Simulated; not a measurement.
# MnO2: properties of a relaxed candidate

This session takes a relaxed cell of MnO2 and sets out to repeat the electronic structure at other levels of theory.

Program: an electronic-structure code. Level of theory: DFT PBE, scalar-relativistic, plane waves, PAW, unless a step names another level. These are calculated values, not measurements.

1 further run of the same task is left out (it didn't finish).

### Step 1. The system as given

Symmetry: P-3m1, No. 164, trigonal system. The conventional cell has a = 2.877 Å, b = 2.877 Å, c = 28.157 Å, α = 90.00°, β = 90.00°, γ = 120.00°. Mn (site symmetry -3m) is surrounded by 6 O at 1.92 Å. O (site symmetry 3m) is surrounded by 3 Mn at 1.92 Å.

Structure file:

```cif
data_structure
_symmetry_space_group_name_H-M 'P 1'
_symmetry_Int_Tables_number 1
_cell_length_a 2.8770
_cell_length_b 2.8770
_cell_length_c 28.1568
_cell_angle_alpha 90.000
_cell_angle_beta 90.000
_cell_angle_gamma 120.000
_cell_volume 201.84
loop_
_atom_site_label
_atom_site_type_symbol
_atom_site_fract_x
_atom_site_fract_y
_atom_site_fract_z
_atom_site_occupancy
Mn1 Mn 0.66667 0.33333 0.30143 1
O1 O 0.00000 0.00000 0.33534 1
O2 O 0.33333 0.66667 0.26752 1
```

The cell was relaxed beforehand at this level, from a generated guess; it needn't be the stable form of this composition. At a tolerance of 0.02 Å it has layer group p-3m1 (No. 72); it has 2.39 Å²/atom, an uncorrected energy of -1.64 eV/atom over the elements and, on its mesh, gap 1.11 eV.

It is a sheet, periodic along a and b, with vacuum along c; volumes and pressures of the box carry no meaning, and space groups named for it are those of the box.

### Step 2. The same geometry with r2SCAN

Contents of input.yaml:

```yaml
crystal:
  lattice:
    - [2.8770382846, 0.0, 0.0]
    - [-1.4385191423, 2.4915882422, 0.0]
    - [0.0, 0.0, 28.15681848]
  atoms:
    - { symbol: Mn, position: [0.6666666667, 0.3333333333, 0.3014276469], spin: 4.0 }
    - { symbol: O, position: [0.0, 0.0, 0.3353393078] }
    - { symbol: O, position: [0.3333333333, 0.6666666667, 0.267515986] }
  periodic: [true, true, false]
basis:
  ecutwfc: 500
kpoints:
  mp_grid: { grid: [12, 12, 1] }
  band_path:
    path:
      - [0.0, 0.0, 0.0]
      - [0.5, 0.0, 0.0]
      - [0.33333333, 0.33333333, 0.0]
      - [0.0, 0.0, 0.0]
    npoints: 14
hamiltonian:
  xc: r2scan
scf:
  occupations: { method: gaussian, width: 0.02 }
  n_extra_bands: 7
output:
  forces: true
  stress: true
  eigenvalues: true
  populations: true
  dos: { projected: true, de: 0.02, nscf_kmesh: { grid: [18, 18, 1] } }
  bader: true
  write_density: true
  write_potential: true
  elf: true
  volumetric_format: npy
magnetization:
  spin_polarized: true
```

Run with:

```
$ dft run input.yaml --threads 1 --pin off --max-ram 2560MiB --backend cpu --events-out ev --progress --plain --runs-dir out
```

What it wrote:

```text
Warning: RAYON_NUM_THREADS=1 ignored (pool sized by the plan → 1); use --threads N
scf.n_extra_bands = 7 over 14 filled bands (N_el = 27.0): the run solves 21 bands
Engine: dft, x86_64-unknown-linux-gnu
Pseudopotentials: kind: paw
Pseudopotential: Mn, paw, valence charge 15, recommended cutoff 500 eV (meta_gga), Mn.paw
Pseudopotential: O, paw, valence charge 6, recommended cutoff 500 eV (meta_gga), O.paw
Functional definition: r2SCAN
  parameter k0 = 0.174
  parameter k1 = 0.065
  parameter a1 = 4.9479
  exchange = r2scan_x(k0 = k0, k1 = k1, a1 = a1)
  correlation = r2scan_c
Crystal: 3 atoms, lattice volume = 201.839 Å³
Basis set: ecut = 500 eV, 5095 PW (Γ), exchange–correlation on 96×96×864 points (64 copies of the dense FFT grid, shifted against one another)
Bands: 21, of which v1, the nominal top of the filled ones, is band 14 counted from 1 (13 counted from 0)
Symmetry: 12 space group operations
Space group: P-3m1 (ITA 164), of the structure as read, at distance tolerance 5.9e-5 Å
Magnetic group: BNS 164.85 (UNI 1315), of the structure as read, at distance tolerance 5.9e-5 Å
k-points: 19 of 144
Non-local potential: Mn, projectors of the file, l = 0: 3, l = 1: 2, l = 2: 3, l = 3: 1
Non-local potential: O, projectors of the file, l = 0: 2, l = 1: 2, l = 2: 1
PAW form: soft (Blöchl's): semilocal exchange-correlation on the pseudo side does not see the compensation charge
PAW frozen core: Mn, regenerated for the run's functional (the file was generated under x = pbe(κ = 0.804, μ = 0.2195149727645171), c = pbe(β = 0.06672455060314922))
PAW frozen core: O, regenerated for the run's functional (the file was generated under x = pbe(κ = 0.804, μ = 0.2195149727645171), c = pbe(β = 0.06672455060314922))
PAW one-centre angular grid: Mn, 590 points (default); XC on 160 Gauss nodes
PAW one-centre angular grid: O, 302 points (default); XC on 160 Gauss nodes
Initial density: superposition of atomic densities (neutral atoms: chi_scale 0, normalization atom)
Starting moments: Σ|m| = 4 μB on 1 of 3 sites
Initial wavefunctions: pseudopotential atomic-orbital guess
Functional: x = r2scan, c = r2scan; τ floored in thin density (d = 2e-4 eV/Å³)
SCF iter   1: F=—  HF=-5044.759045 eV  |F-HF|=—  |Δ(HF+E_count)|=         —  Δρ=5.44e-2 (↑5.44e-2 ↓3.87e-2)  dr2=1.46e1  dr2_τ=2.29e-1  dr2_m=6.76e-1  M=3.000 μB ∫|m|=3.373 μB  β_m=1.00  ethr=3.10e-3  ⟨swp⟩=13.9  Hψ=6752  notcnv=0
Mixer restart at iter 1: flushing history
preconditioner: auto → none  [insulator: Δε(μ)=1.793 eV  Ē_g=16.093 eV  σ=0.020 eV  W_gap=1.00  n_scr=16 (ndim 8)  ℏωp=11.4 eV  f_vac=0.812  D(μ)=0.00/eV (n_scr^D=0)  ε∞_Penn≈1.5]
SCF iter   2: F=—  HF=-5040.703332 eV  |F-HF|=—  |Δ(HF+E_count)|=    4.06e0  Δρ=2.24e-2 (↑2.24e-2 ↓9.87e-3)  dr2=9.07e-1  dr2_τ=9.20e-2  dr2_m=1.91e-1  M=3.000 μB ∫|m|=3.581 μB  β_m=1.00  ethr=3.10e-3  ⟨swp⟩=5.4  Hψ=2661  notcnv=0  defer=114  κ⁻¹=1.0e0(r=1)
SCF iter   3: F=—  HF=-5041.238584 eV  |F-HF|=—  |Δ(HF+E_count)|=   5.35e-1  Δρ=7.14e-3 (↑6.99e-3 ↓7.14e-3)  dr2=1.61e-1  dr2_τ=5.74e-3  dr2_m=2.06e-3  M=3.000 μB ∫|m|=3.489 μB  β_m=1.00  ethr=3.10e-3  ⟨swp⟩=4.0  Hψ=1971  notcnv=0  defer=111  κ⁻¹=9.1e-3(r=2)
SCF iter   4: F=—  HF=-5041.361324 eV  |F-HF|=—  |Δ(HF+E_count)|=         —  Δρ=9.08e-3 (↑4.06e-3 ↓9.08e-3)  dr2=1.59e-1  dr2_τ=5.03e-3  dr2_m=2.73e-2  M=3.000 μB ∫|m|=3.282 μB  β_m=1.00  ethr=5.97e-4  ⟨swp⟩=4.0  Hψ=1662  notcnv=0  defer=112  κ⁻¹=9.1e-3(r=2)
SCF iter   5: F=—  HF=-5041.438850 eV  |F-HF|=—  |Δ(HF+E_count)|=   7.75e-2  Δρ=3.77e-3 (↑3.07e-3 ↓3.77e-3)  dr2=2.75e-2  dr2_τ=1.32e-3  dr2_m=4.31e-3  M=3.000 μB ∫|m|=3.208 μB  β_m=1.00  ethr=5.87e-4  ⟨swp⟩=3.5  Hψ=1560  notcnv=0  defer=112  κ⁻¹=1.1e-3(r=3)
SCF iter   6: F=—  HF=-5041.664971 eV  |F-HF|=—  |Δ(HF+E_count)|=   2.26e-1  Δρ=1.44e-3 (↑1.44e-3 ↓1.33e-3)  dr2=8.32e-3  dr2_τ=2.01e-4  dr2_m=3.51e-5  M=3.000 μB ∫|m|=3.146 μB  β_m=1.00  ethr=1.02e-4  ⟨swp⟩=4.5  Hψ=2094  notcnv=0  defer=112  κ⁻¹=8.9e-5(r=4)
SCF iter   7: F=—  HF=-5041.723909 eV  |F-HF|=—  |Δ(HF+E_count)|=   5.89e-2  Δρ=3.61e-4 (↑3.61e-4 ↓3.26e-4)  dr2=3.72e-4  dr2_τ=1.38e-5  dr2_m=2.87e-5  M=3.000 μB ∫|m|=3.132 μB  β_m=1.00  ethr=3.08e-5  ⟨swp⟩=3.3  Hψ=1849  notcnv=0  defer=112  κ⁻¹=1.2e-5(r=5)
SCF iter   8: F=—  HF=-5041.726655 eV  |F-HF|=—  |Δ(HF+E_count)|=   2.75e-3  Δρ=1.17e-4 (↑1.17e-4 ↓1.06e-4)  dr2=6.55e-5  dr2_τ=1.67e-6  dr2_m=4.92e-7  M=3.000 μB ∫|m|=3.127 μB  β_m=1.00  ethr=1.38e-6  ⟨swp⟩=3.3  Hψ=1960  notcnv=0  defer=112  κ⁻¹=1.6e-6(r=6)
SCF iter   9: F=—  HF=-5041.727188 eV  |F-HF|=—  |Δ(HF+E_count)|=   5.33e-4  Δρ=7.10e-5 (↑7.10e-5 ↓6.07e-5)  dr2=8.44e-6  dr2_τ=4.14e-7  dr2_m=1.15e-6  M=3.000 μB ∫|m|=3.126 μB  β_m=1.00  ethr=2.43e-7  ⟨swp⟩=2.8  Hψ=1542  notcnv=0  defer=112  κ⁻¹=1.9e-7(r=7)
SCF iter  10: F=—  HF=-5041.727422 eV  |F-HF|=—  |Δ(HF+E_count)|=   2.34e-4  Δρ=3.25e-5 (↑3.25e-5 ↓2.51e-5)  dr2=8.92e-7  dr2_τ=6.88e-8  dr2_m=6.61e-7  M=3.000 μB ∫|m|=3.124 μB  β_m=1.00  ethr=3.13e-8  ⟨swp⟩=3.7  Hψ=2004  notcnv=0  defer=112  κ⁻¹=4.0e-8(r=8)
SCF iter  11: F=—  HF=-5041.727457 eV  |F-HF|=—  |Δ(HF+E_count)|=   3.50e-5  Δρ=7.63e-6 (↑7.63e-6 ↓6.92e-6)  dr2=9.81e-8  dr2_τ=3.60e-9  dr2_m=1.80e-8  M=3.000 μB ∫|m|=3.123 μB  β_m=1.00  ethr=3.30e-9  ⟨swp⟩=3.9  Hψ=1798  notcnv=0  defer=112  κ⁻¹=5.0e-8(r=8)
SCF iter  12: F=—  HF=-5041.727461 eV  |F-HF|=—  |Δ(HF+E_count)|=   4.76e-6  Δρ=2.78e-6 (↑2.78e-6 ↓2.76e-6)  dr2=1.01e-8  dr2_τ=6.72e-10  dr2_m=5.21e-9  M=3.000 μB ∫|m|=3.123 μB  β_m=1.00  ethr=3.63e-10  ⟨swp⟩=4.1  Hψ=1880  notcnv=0  defer=112  κ⁻¹=6.9e-8(r=8)
SCF iter  13: F=-5041.727462 eV  HF=-5041.727462 eV  |F-HF|=1.35e-7  |Δ(HF+E_count)|=   5.27e-7  Δρ=1.39e-6 (↑1.17e-6 ↓1.39e-6)  dr2=3.24e-9  dr2_τ=1.62e-10  dr2_m=1.01e-9  M=3.000 μB ∫|m|=3.123 μB  ethr=3.75e-11  ⟨swp⟩=22.4  Hψ=9365  notcnv=0
SCF 1 converged in 13 iterations: F = -5041.727462 eV  dr2 = 3.24e-9
WARN: The output density's exchange-correlation potential varies sharply where the density is thin. Do not read a vacuum level from v_tot or v_xc, or from such a field of the output density. On a cell that repeats whose density bears no net charge and no dipole along the vacuum's axis use v_es (v_loc + v_h of the components); under efield.dipole_correction with no amplitude use v_es + v_field, which holds any external_charges[].barrier, or the levels of the report's work_function block, which leave it out; under a non-zero efield.amplitude the vacuum is tilted and has no level; on a cell that repeats and bears such a dipole with no correction it is tilted too, and efield.dipole_correction with no amplitude gives each side of its ramp a level where efield: is served; in a cell that repeats whose density bears a net charge (total_charge, or a fill off its count) it is curved and has none; of a slab under crystal.periodic whose density bears no net charge use v_es, which has a level on each side, short of where the two are joined; of another it falls or rises all the way out and has none; of a slab beside external_charges read slab_vacuum_level instead, which it has where they leave it neutral. The grid or the basis barely resolves most such structure, and the values can differ between equally converged runs; as a rule a tighter scf.convergence.dr2_threshold does not remove it. Where the density itself ripples (under the LDA too) a higher basis.ecutwfc lessens it. The files hold the spikes' plane waves up to the density's cutoff. Files: v_tot_of_output_density and the like, and their columns of v_z.tsv (output.write_potential); v_xc_of_output_density and the like, and their columns of v_comp_z.tsv (output.write_potential_components). Measured: with its Gaussian average of σ = 0.25 Å subtracted twice, the exchange-correlation potential is over 0.1 eV at 18902 of the grid points where the equally averaged density (valence and model cores) is under 1e-3 e/Å³, and 0.386 eV at the most among them, at an averaged density of 4.1e-8 e/Å³. The input density's (outcome.potential() and, of a run that writes arrays, v_tot and v_xc) is over 0.1 eV, so measured, at 110 points of its own thin density, 0.148 eV at the most. See output.write_potential in the manual, Limitations
this state was not tested for a lower state beside it, because the mixer in use, unlike msr1, does not test its closes by its own steps (another_mixer; see scf.mixing.algorithm and scf.lower_state_search)
NSCF: frozen V_eff on 43 k-points
NSCF: frozen V_eff on 37 k-points
SCF converged after 13 iterations
Magnetization: 3.0000 μB (15.0000 up, 12.0000 down)
Absolute magnetization: 3.1256 μB (∫|ρ↑−ρ↓|, with the PAW one-centre terms)
Spin contamination: 0.0467 ħ² per cell (⟨S²⟩ above its minimum at these occupations)
Per-site moments (μB) at R_I (Å): [(2.618133991126274, 0.7903272230436619), (0.007221847009608413, 0.7903272230436619), (0.007221847009608202, 0.7903272230436621)]
Free energy (F): -5041.727462 eV
Harris-Foulkes:  -5041.727462 eV  (|F-HF|=1.35e-7)
Internal energy: -5041.727462 eV  (E = F + TS)
E sigma→0 (E₀):  -5041.727462 eV
Fermi energy:    -7.438919 eV
--- Per-component energies (eV) ---
  E_band       = -812.128298
  E_kinetic    = 649.121356
  E_local      = -59223.275798  (includes V_loc(G=0)·N_el)
  E_nonlocal   = 333.304945
  E_hartree    = 29076.253148
  E_xc         = -255.635950
  E_vxc        = -371.821910  (∫ρ·V_xc dr)
  E_paw        = -1624.215545  (= ΣΔE_a)
  E_vpaw       = -376.802360  (= ΣTr[D̂ρ^β])
  E_aug_tail   = 0.001985  (compensation charges beyond the density's cutoff)
  E_vtau       = 24.832157  (kinetic-family band-sum trace: ∫τ·v_τ [+ j·A + Jᵃ·Aᵃ] dr)
  E_ewald      = 26003.065323
  E_core_change = -0.346925  (= ΣΔE_core)
  E_smearing   = -0.000000  (= −TS)
  E_closure    = 0.000000  (closes the sum)
  Σ components = -5041.727462   (vs F -5041.727462, Δ=0.00e0)
--- Forces (eV/Å), atoms counted from 1 ---
  atom   1  Mn     0.00000000     0.00000000     0.00000000
  atom   2  O      0.00000000    -0.00000000    -0.34892877
  atom   3  O      0.00000000     0.00000000     0.34892877
  max |Σ_I F_I| component: 1.67e-16 eV/Å
--- 2D stress c σ (N/m, compression-positive) ---
       -2.723543      -0.000000      -0.000000
        0.000000      -2.723543       0.000000
        0.000000       0.000000       0.000000
  P = ½ c Tr σ = -2.7235 N/m
--- Band table (eV; the first three rows and the last of 38) ---
  k-point 0 ↑: bands = ["-93.0559", "-60.4869", "-60.4317", "-60.4317", "-28.3062", "-26.2475", "-14.1443", "-13.9236", "-13.9236", "-10.9589", "-10.9589", "-9.6904", "-9.3012", "-9.3012", "-8.6320", "-4.8897", "-4.8897", "-0.4992 (-0.4999°)", "-0.0194 (-0.0488°)", "0.4131", "0.6554"]
  k-point 1 ↑: bands = ["-93.0548", "-60.4853", "-60.4415", "-60.4339", "-28.2209", "-26.2689", "-14.0485", "-13.9715", "-13.8413", "-11.1496", "-11.1176", "-9.5423", "-9.5062", "-9.2087", "-8.5567", "-5.1252", "-4.9379", "-0.2682 (-0.2692°)", "0.1469 (0.1180°)", "0.5990", "0.8234"]
  k-point 2 ↑: bands = ["-93.0519", "-60.4810", "-60.4681", "-60.4400", "-27.9810", "-26.3285", "-14.0909", "-13.7500", "-13.6123", "-11.7149", "-11.4431", "-9.7925", "-9.1927", "-9.0919", "-8.5675", "-5.6495", "-5.0398", "0.3489 (0.3467°)", "0.6354 (0.6105°)", "1.1441", "1.3172"]
  k-point 18 ↓: bands = ["-88.8429", "-56.4422", "-56.4422", "-56.1029", "-26.5998", "-26.5998", "-13.1054", "-13.1054", "-12.6206", "-10.6935", "-10.6747", "-10.6747", "-5.9566", "-5.1898", "-5.1898", "-3.9925", "-3.9925", "6.6320 (6.6320°)", "6.9944", "6.9944", "7.0802"]
  ° read free of the cell's end (the report's vacuum.weakly_bound_levels)
--- Löwdin populations: 3 sites ---
  site symbol       q [e]    m [muB]
     0     Mn     13.5191     2.9178
     1      O      6.6785     0.0290
     2      O      6.6785     0.0290
  spilling = 0.004591 (of n_electrons = 27.000000)
--- Bader charges: 3 sites ---
  site symbol  charge [e]  shift [e]    m [muB]
     0     Mn      1.9694     0.0087     2.9206
     1      O     -0.9847     0.0043     0.0397
     2      O     -0.9847     0.0043     0.0397
  estimated error of the sums over rays = 4.9e-4 e
```

It took 42 s on 1 thread of AMD EPYC 9R45 (Zen 5), shared host; peak memory 1.1 GiB.

Site by site:

```tsv
atom	moment in the atom's sphere (μB)	Löwdin electrons	Bader charge (e)	Bader volume (Å³)
Mn1	2.62	13.52	+1.97	7.0
O2	0.01	6.68	-0.98	13.9
O3	0.01	6.68	-0.98	13.9
```

bands.tsv at the labelled points (eV, zero at the valence-band top; the bands nearest the gap):

```tsv
point	band 13 up	band 12 dn	band 14 up	band 15 up	band 13 dn	band 16 up	band 14 dn	band 15 dn
Γ	-0.76	-0.77	-0.76	-0.09	2.21	3.65	2.21	3.81
M	-1.75	-1.32	-1.46	-0.91	2.42	2.85	2.99	3.27
K	-2.23	-2.14	-0.70	-0.70	2.58	2.84	3.35	3.35
Γ	-0.76	-0.77	-0.76	-0.09	2.21	3.65	2.21	3.81
```

Highest filled and lowest empty level along the path:

```
distance (1/Å)  highest filled (eV)  lowest empty (eV)
          0.00                -0.09               2.21
          0.36                 0.00               2.43
          0.72                -0.36               2.47
          1.08                -0.82               2.46
          1.36                -0.85               2.44
          1.57                -0.61               2.57
          1.78                -0.54               2.60
          1.99                -0.70               2.58
          2.40                -0.23               2.84
          2.82                -0.25               2.68
          3.24                -0.02               2.32
```

States per cell in windows of 1 eV, from dos.tsv and pdos.tsv (zero at the valence-band top):

```
from  to  total  Mn 3d  O 2p
  -6  -5   1.63   0.69  0.88
  -5  -4   2.95   0.91  1.93
  -4  -3   2.78   1.05  1.61
  -3  -2   2.26   0.62  1.57
  -2  -1   2.60   0.91  1.61
  -1   0   2.47   0.60  1.82
   0   1   0.05   0.02  0.03
   1   2   0.00   0.00  0.00
   2   3   2.41   1.72  0.60
   3   4   2.59   1.85  0.70
   4   5   1.77   1.10  0.59
   5   6   0.23   0.13  0.09
   6   7   0.00   0.00  0.00
   7   8   0.00   0.00  0.00
```

Below -6 eV lie 12 or so more states.

Density in a lattice plane of the grid's cell (edges 2.88 and 28.16 Å, at 0.000 of the third edge), which holds O.

Ten even steps from ' ' (0.00 e/Å³) to '@' (4.48 e/Å³):
```
            
            
            
            
            
            
            
            
            
            
            
            
@@--      --
      ..    
            
            
            
            
            
            
```
Columns run along the first of these edges and rows up along the second, over one cell in 6 and 20 even steps from the bottom left corner. Atoms in the plane (fractional): O at (0.00, 0.34).

ELF in the same plane.

Ten even steps from ' ' (0.00) to '@' (0.83):
```
            
            
            
            
            
            
            
            
            
            
            
..          
@@@@++  ++@@
++::..::..::
    ++##++  
            
            
            
            
            
```
Columns run along the first of these edges and rows up along the second, over one cell in 6 and 20 even steps from the bottom left corner. Atoms in the plane (fractional): O at (0.00, 0.34).

Both are smooth fields of the valence electrons: close to the nuclei they are not physical.

Spin density (up less down) in a lattice plane of the grid's cell (edges 2.88 and 28.16 Å, at 0.000 of the third edge), which holds O.

Values in e/Å³, 12 rows by 6 columns:
```
 0.00  0.00  0.00  0.00  0.00  0.00
 0.00  0.00  0.00  0.00  0.00  0.00
 0.00  0.00  0.00  0.00  0.00  0.00
 0.00  0.00  0.00  0.00  0.00  0.00
 0.00  0.00  0.00  0.00  0.00  0.00
 0.00  0.00  0.00  0.00  0.00  0.00
 0.00  0.00  0.00  0.00  0.00  0.00
-0.01 -0.03  0.01  0.03  0.01 -0.03
 0.00  0.00  0.00  0.00  0.00  0.00
 0.00  0.00  0.00  0.00  0.00  0.00
 0.00  0.00  0.00  0.00  0.00  0.00
 0.00  0.00  0.00  0.00  0.00  0.00
```
Columns run along the first of these edges and rows up along the second, over one cell in 6 and 12 even steps from the bottom left corner. Atoms in the plane (fractional): O at (0.00, 0.34).

The highest ELF values outside the cores: 0.87 beside O, off the lines to its neighbours, 0.5 Å from O; 0.83 in the shell around O, 0.7 Å from O.

[end of part 1 of 3]
